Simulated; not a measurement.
# Li (P2_13): scan of the energy under strain from a Python script

What does a strain cost in Li (P2_13)? A script is to give a scan of the energy under strain; the system is Li (P2_13).

Program: the Python package of the program. Level of theory: DFT r2SCAN, plane waves, PAW. These are calculated values, not measurements.

## 1. Starting point

Symmetry: P2_13, No. 198, cubic system. Conventional cell: a = 4.454 Å, b = 4.454 Å, c = 4.454 Å, α = 90.00°, β = 90.00°, γ = 90.00°. Li (site symmetry 3) has 6 Li at 2.73 Å as nearest neighbours.

The script holds or builds the structure itself.

## 2. The code

strain_li.py reads:

```python
'''Energy of Li under biaxial strain, ions carried with the cell.'''

import warnings

import dft
import matplotlib.pyplot as plt
import numpy as np

VECTORS = np.array([
    [4.45444, 0.0, 0.0],
    [0.0, 4.45444, 0.0],
    [0.0, 0.0, 4.45444],
])
SITES = [
    ('Li', [0.87457, 0.12543, 0.62543]),
    ('Li', [0.37457, 0.37457, 0.37457]),
    ('Li', [0.12543, 0.62543, 0.87457]),
    ('Li', [0.62543, 0.87457, 0.12543]),
]


def build(cell):
    crystal = dft.Crystal(lattice=dft.Lattice.of(cell))
    for symbol, position in SITES:
        crystal = crystal.atom(symbol, position)
    return crystal

warnings.simplefilter('ignore', dft.DeckWarning)

# clamped ions: the fractional positions stay as typed
values = np.linspace(-0.03, 0.03, 5)
energies = []
for d in values:
    strain = np.diag([d, d, 0])
    cell = VECTORS @ (np.eye(3) + strain)
    base = (
        build(cell).calculation()
        .functional('r2scan')
        .basis(48 * dft.Ry)
        .occupations('fermi_dirac')
        .kpoints(8, 8, 8)
        .stress()
    )
    data = base.run(threads=1).report
    energies.append(data['free_energy_ev'] / len(SITES))
    s = data['stress_gpa']
    print(f'd = {d:+.4f}  stress xx yy zz xy (GPa, compression positive): {s[0][0]:8.3f} {s[1][1]:8.3f} {s[2][2]:8.3f} {s[0][1]:8.3f}')
energies = np.array(energies)

for value, e in zip(values, energies):
    print(f'strain {value:7.3f}   E - Emin = {1000 * (e - energies.min()):9.3f} meV/atom')
plt.figure(figsize=(4.5, 3))
plt.plot(values, 1000 * (energies - energies.min()), 'o-')
plt.xlabel('strain')
plt.ylabel('meV/atom')
plt.tight_layout()
plt.savefig('strain.png', dpi=100)
curvature = 2 * np.polyfit(values, energies, 3)[1]
volume = abs(np.linalg.det(VECTORS)) / len(SITES)
print(f'd2E/dd2 over the volume: {curvature / volume * 160.21766:.1f} GPa')
```

## 3. The input behind the calls

The engine receives this input (first run):

```yaml
crystal:
  lattice:
    - [4.3208068, 0.0, 0.0]
    - [0.0, 4.3208068, 0.0]
    - [0.0, 0.0, 4.45444]
  atoms:
    - { symbol: Li, position: [0.87457, 0.12543, 0.62543] }
    - { symbol: Li, position: [0.37457, 0.37457, 0.37457] }
    - { symbol: Li, position: [0.12543, 0.62543, 0.87457] }
    - { symbol: Li, position: [0.62543, 0.87457, 0.12543] }
basis:
  ecutwfc: 653.073269903712
kpoints:
  mp_grid:
    grid: [8, 8, 8]
hamiltonian:
  xc: r2scan
scf:
  occupations:
    method: fermi_dirac
output:
  stress: true
```

## 4. Running it

The run is started by

```console
$ python strain_li.py
```

Log:

```text
d = -0.0300  stress xx yy zz xy (GPa, compression positive):    0.982    0.982    1.102    0.000
d = -0.0150  stress xx yy zz xy (GPa, compression positive):    0.650    0.650    0.726    0.000
d = +0.0000  stress xx yy zz xy (GPa, compression positive):    0.366    0.366    0.366    0.000
d = +0.0150  stress xx yy zz xy (GPa, compression positive):    0.123    0.123    0.023    0.000
d = +0.0300  stress xx yy zz xy (GPa, compression positive):   -0.089   -0.089   -0.302    0.000
strain  -0.030   E - Emin =     6.415 meV/atom
strain  -0.015   E - Emin =     3.134 meV/atom
strain   0.000   E - Emin =     1.065 meV/atom
strain   0.015   E - Emin =     0.061 meV/atom
strain   0.030   E - Emin =     0.000 meV/atom
d2E/dd2 over the volume: 34.5 GPa
```

It took 2.2 min on 1 thread of Arm Neoverse V2, shared host; peak memory 0.62 GiB.

## 5. Inputs of later runs

The engine's inputs for some of the other runs:

Run 2, against run 1:

```diff
@@ -3,2 +3,2 @@
-    - [4.3208068, 0.0, 0.0]
-    - [0.0, 4.3208068, 0.0]
+    - [4.3876234, 0.0, 0.0]
+    - [0.0, 4.3876234, 0.0]
```

Run 3, against run 1:

```diff
@@ -3,2 +3,2 @@
-    - [4.3208068, 0.0, 0.0]
-    - [0.0, 4.3208068, 0.0]
+    - [4.45444, 0.0, 0.0]
+    - [0.0, 4.45444, 0.0]
```

Run 4, against run 1:

```diff
@@ -3,2 +3,2 @@
-    - [4.3208068, 0.0, 0.0]
-    - [0.0, 4.3208068, 0.0]
+    - [4.521256599999999, 0.0, 0.0]
+    - [0.0, 4.521256599999999, 0.0]
```

## 6. Run by run

One row for each of the 5 runs:

```
run  strain  energy from run 5 (meV/atom)  pressure (GPa)  SCF cycles  CPU time (s)
  1  -0.030                          6.42            1.02           6            30
  2  -0.015                          3.13            0.68           6            30
  3   0.000                          1.07            0.37           6            11
  4   0.015                          0.06            0.09           6            31
  5   0.030                          0.00           -0.16           6            30
```

Energies are free energies F = E - TS of the smeared occupations. 

## 7. Summary of results

```
                  quantity          value
curvature under the strain       34.5 GPa
             runs compared              5
           range of energy  6.42 meV/atom
      lowest point, strain          0.030
```

What this shows: Over the range the energy per atom spans 6.42 meV, and its second derivative over the volume is 34.5 GPa. What to keep in mind:
- Within a few hundredths of an angstrom the cell has the higher group P4_132; the lower one is a small distortion.
- The curvature belongs to this strain pattern and to the cell's stress; it equals a single elastic constant only for simple patterns.
- In a metal a curvature from energy changes of a few meV or less hangs on mesh and smearing, in size and even in sign.
- This isn't the structure that Li takes at ambient conditions.
- The ions keep their fractional positions (clamped ions).
